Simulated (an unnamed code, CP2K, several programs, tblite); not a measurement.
Energy against volume for an 8-atom cell of AlGaCu₂S₄ (I-4) from a materials database, at fixed shape and fractional coordinates, computed by several methods (PBE and r2SCAN, where shown, with plane waves in the unnamed code); the cell shown is that of r2SCAN. With free coordinates or axes held, a curve is too stiff, and on another method's shape its minimum isn't the method's own volume. The symmetry is I-4 (No. 82, tetragonal); conventional cell a = 5.308 Å, c = 10.489 Å, 18.47 Å³ an atom. Around Al lie 4 S at 2.27 Å; around Ga lie 4 S at 2.29 Å; around Cu lie 4 S at 2.30 Å; around S lie 1 Al at 2.27 Å and 1 Ga at 2.29 Å and 2 Cu at 2.30 Å. (Simulation; spin polarisation is off.) Energies count from each curve's lowest point; fits are third-order Birch-Murnaghan.

```
CELL_PARAMETERS angstrom
-2.65413 2.65413 5.24433
2.65413 -2.65413 5.24433
2.65413 2.65413 -5.24433
ATOMIC_POSITIONS crystal
Al 0.50000 0.50000 0.00000
Ga 0.75000 0.25000 0.50000
Cu 0.25000 0.75000 0.50000
Cu 0.00000 0.00000 0.00000
S 0.62397 0.62257 0.49449
S 0.12808 0.12948 0.50551
S 0.87052 0.37603 0.99860
S 0.37743 0.87192 0.00140
```

light PBE (260 eV, its own mesh), on the shape of the cell shown:

| V (Å³/atom) | E (meV/atom) |
| --- | --- |
| 16.994 | 84.50 |
| 17.733 | 32.24 |
| 18.472 | 16.44 |
| 19.210 | 0.00 |
| 19.949 | 8.96 |
| 20.688 | 26.26 |

The points scatter about a smooth fit, as a low cutoff and a light mesh can make them, so no fit is quoted.

GFN1-xTB (tblite), on the shape of the cell shown, as a cluster of 64 atoms at the zone centre:
```tsv
V (Å³/atom)	E (meV/atom)
16.255	205.04
17.363	78.53
18.472	16.36
19.580	0.00
20.688	16.68
```
V₀ = 19.51 Å³ an atom and B₀ = 85 GPa.

PBE/DZVP (CP2K), on the shape of the cell shown:
```csv
V (Å³/atom),E (meV/atom)
16.255,134.56
17.363,41.65
18.472,1.84
19.580,0.00
20.688,26.19
```
V₀ = 19.07 Å³ an atom and B₀ = 79 GPa.

PBE, on the shape of its own relaxed cell:

| V (Å³/atom) | E (meV/atom) |
| --- | --- |
| 17.838 | 18.99 |
| 18.407 | 4.44 |
| 18.976 | 0.00 |
| 19.546 | 4.07 |
| 20.115 | 15.32 |

V₀ = 18.97 Å³ an atom and B₀ = 80 GPa.

**Question.** PBE/SZV (CP2K), on the shape of the cell shown, gives
```csv
V (Å³/atom),E (meV/atom)
16.255,231.89
17.363,94.70
18.472,23.28
19.580,0.00
20.688,13.02
```
What equilibrium volume and bulk modulus follow?

**Answer.** V₀ = 19.68 Å³ an atom and B₀ = 89 GPa.

Wall-clock times, where recorded: PBE single point in the unnamed code (11 runs, 8 atoms), 4 to 17 s each on 2 threads. They ran on Arm Neoverse V1. The hosts were shared, and the unnamed code was a development build.
